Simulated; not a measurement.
# YSi: one candidate of a structure search, part 2 of 2

Where does this trial cell of YSi go when cell and atoms are let free?

DFT PBE, scalar-relativistic, plane waves, PAW. Earlier steps stand in the parts before.

### 4 Full relaxation

The end of the coarse run is made exact in the group found at a tolerance of 0.06 Å and reduced to its primitive cell.

Input file input.yaml:

```yaml
crystal:
  lattice:
    - [3.8400353301, 0.0, 0.0]
    - [-1.9200176651, 3.3255681473, 0.0]
    - [0.0, 0.0, 7.845402978]
  atoms:
    - { symbol: "Y", position: [0.0, 0.0, 0.0] }
    - { symbol: "Y", position: [0.0, 0.0, 0.5] }
    - { symbol: Si, position: [0.6666666667, 0.3333333333, 0.25] }
    - { symbol: Si, position: [0.3333333333, 0.6666666667, 0.75] }
basis:
  ecutwfc: 420
kpoints:
  mp_grid: { grid: [15, 15, 6] }
hamiltonian:
  xc: pbe
scf:
  occupations: { method: gaussian, width: 0.1 }
output:
  forces: true
  stress: true
  eigenvalues: true
relax:
  adjacent_minimum: "off"
  f_tol: 0.01
  max_steps: 80
  cell: { stress_tol: 0.05 }
```

Run with:

```
$ dft run input.yaml --threads 1 --pin off --max-ram 2048MiB --backend cpu --events-out ev --progress --plain --runs-dir out
```

Output:

```text
Warning: RAYON_NUM_THREADS=1 ignored (pool sized by the plan → 1); use --threads N
Engine: dft, aarch64-unknown-linux-gnu
Pseudopotentials: kind: paw
Pseudopotential: Y, paw, valence charge 11, recommended cutoff 420 eV (normal), Y.paw
Pseudopotential: Si, paw, valence charge 4, recommended cutoff 420 eV (normal), Si.paw
Functional definition: PBE
  parameter kappa = 0.804
  parameter beta = 0.06672455060314922
  exchange = pbe_x(kappa = kappa, mu = beta*pi^2/3)
  correlation = pbe_c(beta = beta)
Crystal: 4 atoms, lattice volume = 100.188 Å³
Basis set: ecut = 420 eV, 1971 PW (Γ), exchange–correlation on 54×54×108 points (8 copies of the dense FFT grid, shifted against one another)
Bands: 19, of which v1, the nominal top of the filled ones, is band 15 counted from 1 (14 counted from 0)
Symmetry: 24 space group operations
Space group: P63/mmc (ITA 194), of the structure as read, at distance tolerance 4.6e-5 Å
k-points: 108 of 1350
Non-local potential: Y, projectors of the file, l = 0: 3, l = 1: 2, l = 2: 2, l = 3: 1
Non-local potential: Si, projectors of the file, l = 0: 2, l = 1: 2, l = 2: 2
PAW form: soft (Blöchl's): semilocal exchange-correlation on the pseudo side does not see the compensation charge
PAW one-centre angular grid: Y, 590 points (default); XC on 64 Gauss nodes
PAW one-centre angular grid: Si, 110 points (default); XC on 64 Gauss nodes
Initial density: superposition of atomic densities (neutral atoms: chi_scale 0, normalization atom), corrected by the library's trained network
Initial wavefunctions: pseudopotential atomic-orbital guess
Functional: x = pbe(κ = 0.804, μ = 0.2195149727645171), c = pbe(β = 0.06672455060314922)
SCF iter   1: F=—  HF=-8970.443077 eV  |F-HF|=—  |Δ(HF+E_count)|=         —  Δρ=2.03e-3  dr2=6.52e-3  ethr=1.77e-3  ⟨swp⟩=5.5  Hψ=10176  notcnv=0
preconditioner: auto → Kerker (q_TF=auto, 2.232 Å⁻¹)  [metal: Δε(μ)=0.009 eV  Ē_g=4.471 eV  σ=0.100 eV  W_gap=0.05  n_scr=22 (ndim 8)  ℏωp=13.9 eV  f_vac=0.000  D(μ)=3.40/eV (n_scr^D=36)]
SCF iter   2: F=—  HF=-8970.440995 eV  |F-HF|=—  |Δ(HF+E_count)|=   2.08e-3  Δρ=1.33e-3  dr2=3.03e-3  ethr=2.17e-5  ⟨swp⟩=1.7  Hψ=3402  notcnv=0
SCF iter   3: F=—  HF=-8970.440404 eV  |F-HF|=—  |Δ(HF+E_count)|=   5.91e-4  Δρ=2.43e-4  dr2=6.12e-5  ethr=1.01e-5  ⟨swp⟩=2.0  Hψ=2778  notcnv=0
SCF iter   4: F=—  HF=-8970.440363 eV  |F-HF|=—  |Δ(HF+E_count)|=   4.10e-5  Δρ=1.14e-4  dr2=1.28e-5  ethr=2.04e-7  ⟨swp⟩=2.3  Hψ=3483  notcnv=0
SCF iter   5: F=—  HF=-8970.440364 eV  |F-HF|=—  |Δ(HF+E_count)|=   1.04e-6  Δρ=2.42e-5  dr2=7.60e-7  ethr=4.27e-8  ⟨swp⟩=2.0  Hψ=3592  notcnv=0
SCF iter   6: F=-8970.440364 eV  HF=-8970.440364 eV  |F-HF|=2.65e-9  |Δ(HF+E_count)|=   9.16e-8  Δρ=4.38e-6  dr2=2.55e-8  ethr=3.33e-10  ⟨swp⟩=5.8  Hψ=9275  notcnv=0
SCF 1 converged in 6 iterations: F = -8970.440364 eV  dr2 = 2.55e-8
relax step   1: F+E_penalty+E_count = -8970.44036438 eV  Δ(F+E_penalty+E_count) = +0.000e0 eV  max|allowed force component| = 2.776e-17 eV/Å  Δτ_max = 0.0000 Å  P = +0.160 GPa  Ω = 100.188 Å³  (6 SCF iters, dr2 threshold 1.00e-7 eV, accepted)
Crystal: 4 atoms, lattice volume = 100.639 Å³
Basis set: ecut = 420 eV, 1995 PW (Γ), exchange–correlation on 54×54×108 points (8 copies of the dense FFT grid, shifted against one another)
Initial density: handed on by an earlier stage of this run
Initial wavefunctions: those handed on with the density
iter 1 solved again at ethr=9.25e-8 eV; its pass at ethr=3.10e-3 eV (dr2=2.78e-5 eV) is discarded
SCF iter   1: F=—  HF=-8970.440379 eV  |F-HF|=—  |Δ(HF+E_count)|=         —  Δρ=1.26e-4  dr2=2.94e-5  ethr=9.25e-8  ⟨swp⟩=2.3  Hψ=13157  notcnv=0
preconditioner: auto → Kerker (q_TF=auto, 2.230 Å⁻¹)  [metal: Δε(μ)=0.018 eV  Ē_g=4.460 eV  σ=0.100 eV  W_gap=0.10  n_scr=22 (ndim 8)  ℏωp=13.8 eV  f_vac=0.000  D(μ)=3.34/eV (n_scr^D=24)]
SCF iter   2: F=—  HF=-8970.440332 eV  |F-HF|=—  |Δ(HF+E_count)|=   4.70e-5  Δρ=8.03e-5  dr2=1.19e-5  ethr=9.25e-8  ⟨swp⟩=1.0  Hψ=2052  notcnv=0
SCF iter   3: F=—  HF=-8970.440329 eV  |F-HF|=—  |Δ(HF+E_count)|=   3.33e-6  Δρ=1.66e-5  dr2=5.49e-7  ethr=3.98e-8  ⟨swp⟩=2.1  Hψ=2643  notcnv=0
SCF iter   4: F=-8970.440329 eV  HF=-8970.440329 eV  |F-HF|=1.18e-9  |Δ(HF+E_count)|=   7.13e-8  Δρ=5.10e-6  dr2=3.25e-8  ethr=3.74e-10  ⟨swp⟩=5.0  Hψ=8183  notcnv=0
SCF 2 converged in 4 iterations: F = -8970.440329 eV  dr2 = 3.25e-8
relax step   2: F+E_penalty+E_count = -8970.44032890 eV  Δ(F+E_penalty+E_count) = +3.548e-5 eV  max|allowed force component| = 8.095e-17 eV/Å  Δτ_max = 0.0000 Å  P = -0.161 GPa  Ω = 100.639 Å³  energy of the carried Pulay correction = -2.904e-5 eV  (4 SCF iters, dr2 threshold 1.12e-7 eV, rejected (line search))
Crystal: 4 atoms, lattice volume = 100.420 Å³
iter 1 solved again at ethr=2.23e-8 eV; its pass at ethr=3.10e-3 eV (dr2=6.69e-6 eV) is discarded
SCF iter   1: F=—  HF=-8970.440507 eV  |F-HF|=—  |Δ(HF+E_count)|=         —  Δρ=6.25e-5  dr2=6.65e-6  ethr=2.23e-8  ⟨swp⟩=2.1  Hψ=13189  notcnv=0
preconditioner: auto → Kerker (q_TF=auto, 2.231 Å⁻¹)  [metal: Δε(μ)=0.017 eV  Ē_g=4.463 eV  σ=0.100 eV  W_gap=0.09  n_scr=22 (ndim 8)  ℏωp=13.9 eV  f_vac=0.000  D(μ)=3.34/eV (n_scr^D=24)]
SCF iter   2: F=—  HF=-8970.440466 eV  |F-HF|=—  |Δ(HF+E_count)|=   4.15e-5  Δρ=3.98e-5  dr2=2.73e-6  ethr=2.22e-8  ⟨swp⟩=1.0  Hψ=2052  notcnv=0
SCF iter   3: F=—  HF=-8970.440466 eV  |F-HF|=—  |Δ(HF+E_count)|=   4.41e-7  Δρ=7.98e-6  dr2=1.27e-7  ethr=9.10e-9  ⟨swp⟩=2.1  Hψ=2614  notcnv=0
SCF iter   4: F=—  HF=-8970.440466 eV  |F-HF|=—  |Δ(HF+E_count)|=   2.01e-8  Δρ=2.47e-6  dr2=6.58e-9  ethr=4.24e-10  ⟨swp⟩=2.0  Hψ=2754  notcnv=0
SCF iter   5: F=—  HF=-8970.440466 eV  |F-HF|=—  |Δ(HF+E_count)|=   1.69e-9  Δρ=4.57e-7  dr2=2.04e-10  ethr=2.19e-11  ⟨swp⟩=2.0  Hψ=2798  notcnv=0
SCF iter   6: F=-8970.440466 eV  HF=-8970.440466 eV  |F-HF|=1.09e-11  |Δ(HF+E_count)|=  1.49e-10  Δρ=1.21e-7  dr2=3.10e-11  ethr=1.00e-12  ⟨swp⟩=4.0  Hψ=6489  notcnv=0
SCF 3 converged in 6 iterations: F = -8970.440466 eV  dr2 = 3.10e-11
relax step   3: F+E_penalty+E_count = -8970.44046602 eV  Δ(F+E_penalty+E_count) = -1.016e-4 eV  max|allowed force component| = 5.551e-17 eV/Å  Δτ_max = 0.0000 Å  P = -0.001 GPa  Ω = 100.420 Å³  energy of the carried Pulay correction = -1.491e-5 eV  (6 SCF iters, accepted)
Initial wavefunctions: pseudopotential atomic-orbital guess (no wavefunctions were taken with the density)
iter 1 solved again at ethr=4.49e-8 eV; its pass at ethr=3.10e-3 eV (dr2=1.35e-5 eV) is discarded
SCF iter   1: F=—  HF=-8970.440522 eV  |F-HF|=—  |Δ(HF+E_count)|=         —  Δρ=1.73e-6  dr2=6.83e-10  ethr=4.49e-8  ⟨swp⟩=3.3  Hψ=16254  notcnv=0
eigensolver tolerance schedule: the retry pair's looser diagonalisation over-reported the residual by 19687.06 of it (diagonalisation noise at 0.40 of the residual, at the tolerance the schedule requests for it); recorded, not acted on — ethr = c·dr2/N_el stays at c = 1.0e-1
SCF iter   2: F=—  HF=-8970.440482 eV  |F-HF|=—  |Δ(HF+E_count)|=   4.01e-5  Δρ=8.71e-7  dr2=1.75e-10  ethr=2.28e-12  ⟨swp⟩=3.0  Hψ=4480  notcnv=0
SCF iter   3: F=—  HF=-8970.440482 eV  |F-HF|=—  |Δ(HF+E_count)|=   1.08e-9  Δρ=5.94e-7  dr2=7.82e-11  ethr=1.00e-12  ⟨swp⟩=1.0  Hψ=2052  notcnv=0
SCF iter   4: F=-8970.440482 eV  HF=-8970.440482 eV  |F-HF|=1.82e-12  |Δ(HF+E_count)|=  9.28e-10  Δρ=2.27e-8  dr2=5.85e-13  ethr=1.00e-12  ⟨swp⟩=4.9  Hψ=7542  notcnv=0
SCF 4 converged in 4 iterations: F = -8970.440482 eV  dr2 = 5.85e-13
relax step   4: F+E_penalty+E_count = -8970.44048189 eV  Δ(F+E_penalty+E_count) = -1.588e-5 eV  max|allowed force component| = 4.626e-17 eV/Å  Δτ_max = 0.0000 Å  P = -0.000 GPa  Ω = 100.420 Å³  stress off target by 9.56e-4 GPa  SCF on the basis re-selected at this cell (its energy is not comparable with the rows above)  (4 SCF iters)
basis re-selected at this cell: Δ(F+E_penalty+E_count) = -1.588e-5 eV, ΔP = +0.000 GPa vs the last step (what re-selecting the basis moved, of the pressure what is left beyond the Pulay correction that the steps carried, after the strain that the cell walked since its last selection, with what the two solves' SCF thresholds leave and, on support functions, any second-order correction that the steps lacked; it is no measure of the basis error at this ecutwfc). This SCF's stress stands 9.56e-4 GPa from its target on what of the cell is left free (relax.cell.stress_tol is 5.00e-2 GPa) and its largest allowed force component is 4.63e-17 eV/Å (relax.f_tol is 1.00e-2 eV/Å): within both
SCF converged after 4 iterations
Free energy (F): -8970.440482 eV
Harris-Foulkes:  -8970.440482 eV  (|F-HF|=1.82e-12)
Internal energy: -8970.423765 eV  (E = F + TS)
E sigma→0 (E₀):  -8970.432124 eV
Entropy (-TS):   -0.016716 eV (-4.179 meV/atom)
Fermi energy:    8.245862 eV
--- Per-component energies (eV) ---
  E_band       = -228.168448
  E_kinetic    = 687.635426
  E_local      = -1339.018712  (includes V_loc(G=0)·N_el)
  E_nonlocal   = 151.311010
  E_hartree    = 436.693402
  E_xc         = -456.556707
  E_vxc        = -490.876385  (∫ρ·V_xc dr)
  E_paw        = -6675.505837  (= ΣΔE_a)
  E_vpaw       = -110.606605  (= ΣTr[D̂ρ^β])
  E_aug_tail   = 0.000021  (compensation charges beyond the density's cutoff)
  E_ewald      = -1774.982366
  E_smearing   = -0.016716  (= −TS)
  E_closure    = 0.000000  (closes the sum)
  Σ components = -8970.440482   (vs F -8970.440482, Δ=0.00e0)
--- Forces (eV/Å), atoms counted from 1 ---
  atom   1  Y      0.00000000    -0.00000000     0.00000000
  atom   2  Y     -0.00000000     0.00000000     0.00000000
  atom   3  Si     0.00000000     0.00000000     0.00000000
  atom   4  Si    -0.00000000    -0.00000000    -0.00000000
  max |Σ_I F_I| component: 9.25e-18 eV/Å
--- Stress (GPa, compression-positive) ---
       -0.000956      -0.000000       0.000000
       -0.000000      -0.000956       0.000000
        0.000000       0.000000       0.000713
  P = ⅓ Tr σ = -0.0004 GPa (-0.004 kbar)
--- Band table (eV; the first three rows and the last of 108) ---
  k-point 0: bands = ["-33.9238", "-33.9162", "-14.0055", "-13.8600", "-13.8600", "-13.8468", "-13.8468", "-13.8389", "-0.0510", "1.4439", "4.4556", "8.0407", "8.3513", "8.3513", "8.9798", "10.1443", "10.1443", "10.5869", "10.5869"]
  k-point 1: bands = ["-33.9233", "-33.9167", "-13.9946", "-13.8591", "-13.8591", "-13.8503", "-13.8476", "-13.8476", "0.0208", "1.2869", "4.6920", "7.6226", "8.4159", "8.4159", "9.3090", "9.8214", "9.8214", "10.6470", "10.6470"]
  k-point 2: bands = ["-33.9219", "-33.9181", "-13.9646", "-13.8813", "-13.8567", "-13.8567", "-13.8501", "-13.8501", "0.2285", "0.9326", "5.2819", "6.8646", "8.6076", "8.6076", "9.3373", "9.3373", "9.8717", "10.8203", "10.8203"]
  k-point 107: bands = ["-33.8989", "-33.8989", "-14.0255", "-14.0255", "-14.0221", "-14.0221", "-13.8691", "-13.8691", "2.1545", "2.1545", "6.1368", "6.1368", "6.6018", "6.6018", "7.0479", "7.0479", "9.7507", "9.7507", "12.3223"]
--- Relaxed structure (3 steps of the walk, 2 accepted, 1 SCFs on fresh bases) ---
  F+E_penalty+E_count = -8970.44048189 eV   max|allowed force component| = 4.626e-17 eV/Å   (the final SCF, on the basis selected at the relaxed cell)
  cell:  # Å, volume = 100.4199 Å³
    - [3.8428914685449693, 2.888901523537364e-11, 0.0]
    - [-1.9214457342975033, 3.3280416357319873, 0.0]
    - [0.0, 0.0, 7.851870403620482]
  atoms:
    - { symbol: Y, position: [4.239320329798145e-35, 1.477983157894527e-35, 1.598210626519976e-38] }
    - { symbol: Y, position: [4.331974694909529e-35, 2.0812415897024262e-35, 0.5] }
    - { symbol: Si, position: [0.6666666666666666, 0.3333333333333333, 0.25] }
    - { symbol: Si, position: [0.3333333333333333, 0.6666666666666666, 0.7500000000000001] }
```

It took 43 s on 1 thread of Arm Neoverse V1, shared host; peak memory 0.47 GiB.

Step by step:

```
step  E - E(step 1) (eV/cell)  largest force component (eV/Å)  pressure (GPa)  volume (Å³)
   1                   0.0000                          0.0000            0.16       100.19
   2                   0.0000                          0.0000           -0.16       100.64
   3                  -0.0001                          0.0000            0.00       100.42
   4                  -0.0001                          0.0000            0.00       100.42
```

Step 1 is the start. Step 4 repeats the geometry before it on a plane-wave basis chosen anew for that cell, so its energy need not be comparable with the rows above. Step 2 was tried and not accepted.

|  | before | after | change |
| --- | --- | --- | --- |
| a (Å) | 3.840 | 3.843 | +0.1 % |
| b (Å) | 3.840 | 3.843 | +0.1 % |
| c (Å) | 7.845 | 7.852 | +0.1 % |
| volume (Å³/atom) | 25.05 | 25.10 | +0.2 % |
| shortest distance (Å) | 2.960 | 2.962 | +0.1 % |
| space group (0.01 Å) | P6_3/mmc | P6_3/mmc | same |

The run keeps the 24 symmetry operations of the start, so it could not have lowered the symmetry.

### 5 A further run, with the input changed

Input file input.yaml:

```yaml
crystal:
  lattice:
    - [3.8428914685, 0.0, 0.0]
    - [-1.9214457343, 3.3280416357, 0.0]
    - [0.0, 0.0, 7.8518704036]
  atoms:
    - { symbol: "Y", position: [0.0, 0.0, 0.0] }
    - { symbol: "Y", position: [0.0, 0.0, 0.5] }
    - { symbol: Si, position: [0.6666666667, 0.3333333333, 0.25] }
    - { symbol: Si, position: [0.3333333333, 0.6666666667, 0.75] }
basis:
  ecutwfc: 420
kpoints:
  mp_grid: { grid: [15, 15, 6] }
hamiltonian:
  xc: pbe
scf:
  occupations: { method: gaussian, width: 0.1 }
  max_iter: 80
output:
  forces: true
  eigenvalues: true
  stress: true
total_charge: 4
```

Run with:

```
$ dft run input.yaml --threads 1 --pin off --max-ram 2048MiB --backend cpu --events-out ev --progress --plain --runs-dir out
```

Output:

```text
Warning: RAYON_NUM_THREADS=1 ignored (pool sized by the plan → 1); use --threads N
[... 9 set-up lines as earlier in the session ...]
Crystal: 4 atoms, lattice volume = 100.420 Å³
Basis set: ecut = 420 eV, 1971 PW (Γ), exchange–correlation on 54×54×108 points (8 copies of the dense FFT grid, shifted against one another)
Bands: 17, of which v1, the nominal top of the filled ones, is band 13 counted from 1 (12 counted from 0)
[... 2 set-up lines as earlier in the session ...]
k-points: 108 of 1350
[... 5 set-up lines as earlier in the session ...]
Initial density: superposition of atomic densities (neutral atoms scaled as one to the charged cell's electrons: chi_scale 0, normalization atom), corrected by the library's trained network
[... 2 set-up lines as earlier in the session ...]
SCF iter   1: F=—  HF=-9015.887194 eV  |F-HF|=—  |Δ(HF+E_count)|=         —  Δρ=1.43e-1  dr2=3.85e1  ethr=1.77e-3  ⟨swp⟩=4.7  Hψ=8181  notcnv=0
preconditioner: auto → Kerker (q_TF=auto, 2.178 Å⁻¹)  [metal: Δε(μ)=0.005 eV  Ē_g=2.670 eV  σ=0.100 eV  W_gap=0.03  n_scr=22 (ndim 8)  ℏωp=11.7 eV  f_vac=0.000  D(μ)=7.04/eV (n_scr^D=68)]
SCF iter   2: F=—  HF=-9005.575030 eV  |F-HF|=—  |Δ(HF+E_count)|=    1.03e1  Δρ=6.37e-2  dr2=8.49e0  ethr=1.77e-3  ⟨swp⟩=4.1  Hψ=5535  notcnv=0
SCF iter   3: F=—  HF=-9002.326355 eV  |F-HF|=—  |Δ(HF+E_count)|=    3.25e0  Δρ=1.71e-2  dr2=5.66e-1  ethr=1.77e-3  ⟨swp⟩=4.9  Hψ=5541  notcnv=0  defer=11
SCF iter   4: F=—  HF=-9002.167117 eV  |F-HF|=—  |Δ(HF+E_count)|=   1.59e-1  Δρ=5.10e-3  dr2=2.85e-2  ethr=1.77e-3  ⟨swp⟩=3.6  Hψ=4307  notcnv=0  defer=15
SCF iter   5: F=—  HF=-9002.162584 eV  |F-HF|=—  |Δ(HF+E_count)|=   4.53e-3  Δρ=1.18e-3  dr2=2.11e-3  ethr=1.10e-4  ⟨swp⟩=2.1  Hψ=3852  notcnv=0  defer=15
SCF iter   6: F=—  HF=-9002.162920 eV  |F-HF|=—  |Δ(HF+E_count)|=   3.36e-4  Δρ=2.79e-4  dr2=1.37e-4  ethr=8.12e-6  ⟨swp⟩=2.0  Hψ=2367  notcnv=0  defer=15
SCF iter   7: F=—  HF=-9002.162937 eV  |F-HF|=—  |Δ(HF+E_count)|=   1.69e-5  Δρ=7.76e-5  dr2=9.41e-6  ethr=5.27e-7  ⟨swp⟩=2.0  Hψ=2369  notcnv=0  defer=15
SCF iter   8: F=—  HF=-9002.162904 eV  |F-HF|=—  |Δ(HF+E_count)|=   3.24e-5  Δρ=9.58e-6  dr2=1.42e-7  ethr=3.62e-8  ⟨swp⟩=2.7  Hψ=3125  notcnv=0  defer=15
SCF iter   9: F=-9002.162904 eV  HF=-9002.162904 eV  |F-HF|=1.41e-8  |Δ(HF+E_count)|=   3.54e-8  Δρ=3.70e-6  dr2=2.64e-8  ethr=3.85e-10  ⟨swp⟩=7.7  Hψ=9802  notcnv=0
SCF 1 converged in 9 iterations: F = -9002.162904 eV  dr2 = 2.64e-8
SCF converged after 9 iterations
Free energy (F): -9002.162904 eV
Harris-Foulkes:  -9002.162904 eV  (|F-HF|=1.41e-8)
Internal energy: -9002.137421 eV  (E = F + TS)
E sigma→0 (E₀):  -9002.150163 eV
Entropy (-TS):   -0.025484 eV (-6.371 meV/atom)
Fermi energy:    7.726263 eV
--- Per-component energies (eV) ---
  E_band       = -251.476263
  E_kinetic    = 630.118137
  E_local      = -1343.766951  (includes V_loc(G=0)·N_el)
  E_nonlocal   = 142.880661
  E_hartree    = 432.956565
  E_xc         = -418.552259
  E_vxc        = -441.043764  (∫ρ·V_xc dr)
  E_paw        = -6670.791230  (= ΣΔE_a)
  E_vpaw       = -105.573138  (= ΣTr[D̂ρ^β])
  E_aug_tail   = 0.000022  (compensation charges beyond the density's cutoff)
  E_ewald      = -1774.982366
  E_smearing   = -0.025484  (= −TS)
  E_closure    = 0.000000  (closes the sum)
  E_deformation_potential = 62.300211  (in the stress; not in F)
  Σ components = -9002.162904   (vs F -9002.162904, Δ=0.00e0)
--- Forces (eV/Å), atoms counted from 1 ---
  atom   1  Y      0.00000000    -0.00000000     0.00000000
  atom   2  Y      0.00000000    -0.00000000     0.00000000
  atom   3  Si    -0.00000000    -0.00000000    -0.00000000
  atom   4  Si     0.00000000     0.00000000     0.00000000
  max |Σ_I F_I| component: 3.47e-18 eV/Å
--- Stress (GPa, compression-positive) ---
       26.851156       0.000000       0.000000
        0.000000      26.851156       0.000000
        0.000000       0.000000      41.503407
  P = ⅓ Tr σ = 31.7352 GPa (317.352 kbar)
--- Band table (eV; the first three rows and the last of 108) ---
  k-point 0: bands = ["-33.7673", "-33.7600", "-13.8928", "-13.7374", "-13.6332", "-13.6332", "-13.6207", "-13.6207", "0.3649", "1.6893", "5.2695", "8.7798", "8.7798", "8.8230", "9.3020", "10.8225", "10.8225"]
  k-point 1: bands = ["-33.7668", "-33.7605", "-13.8826", "-13.7480", "-13.6324", "-13.6324", "-13.6215", "-13.6215", "0.4318", "1.5618", "5.4759", "8.3034", "8.8461", "8.8461", "9.7367", "10.3448", "10.3448"]
  k-point 2: bands = ["-33.7655", "-33.7618", "-13.8546", "-13.7769", "-13.6301", "-13.6301", "-13.6238", "-13.6238", "0.6246", "1.2599", "6.0123", "7.5307", "9.0435", "9.0435", "9.8066", "9.8066", "10.3257"]
  k-point 107: bands = ["-33.7444", "-33.7444", "-13.7824", "-13.7824", "-13.7790", "-13.7790", "-13.7666", "-13.7666", "2.3314", "2.3314", "6.8187", "6.8187", "7.0502", "7.0502", "7.5360", "7.5360", "10.6352"]
```

It took 13 s on 1 thread of Arm Neoverse V1, shared host; peak memory 0.43 GiB.

### 6 Can this result be trusted?

The run converged and reported no error. It gives a pressure of 32 GPa, far from the sound run.

Look at the input: total_charge is 4. The typed charge changes the electron count, so this is no longer the system that was meant.

To undo it: delete total_charge (the default then holds).

| run | ending | energy change | pressure (GPa) | gap (eV) | force (eV/Å) | cycles | time |
| --- | --- | --- | --- | --- | --- | --- | --- |
| step 4 | converged | - | 0.0 | 0.00 | 0.00 | - | 43 s |
| altered | converged | not comparable | 31.7 | 0.00 | 0.00 | 9 | 13 s |

A change of charge puts the total energy on another scale; the pressure goes from 0.0 to 31.7 GPa. A charged periodic cell is neutralised by a uniform background, so its energy and pressure also depend on the cell's size.

### 7 Summary of results

This closing draws on all 2 parts. Changes of volume or cell count from the first structure of part 1.

```
                              quantity                                                                       value
symmetry at the end (tolerance 0.05 Å)                                              space group P6_3/mmc (No. 194)
                     conventional cell  a = 3.843 Å, b = 3.843 Å, c = 7.852 Å, α = 90.00°, β = 90.00°, γ = 120.00°
                                volume                                                               25.10 Å³/atom
              energy over the elements                                                               -0.37 eV/atom
                       gap on the mesh                                                                none (metal)
```

**Reading.** The space group P6_3/mmc (No. 194) is kept, and the volume per atom grows by 37.8 % from the first guess. It lies below the elements, which doesn't yet make it stable: competing phases were not computed in this session. No finished test with a distortion of lower symmetry is shown, so the end may be a saddle point.
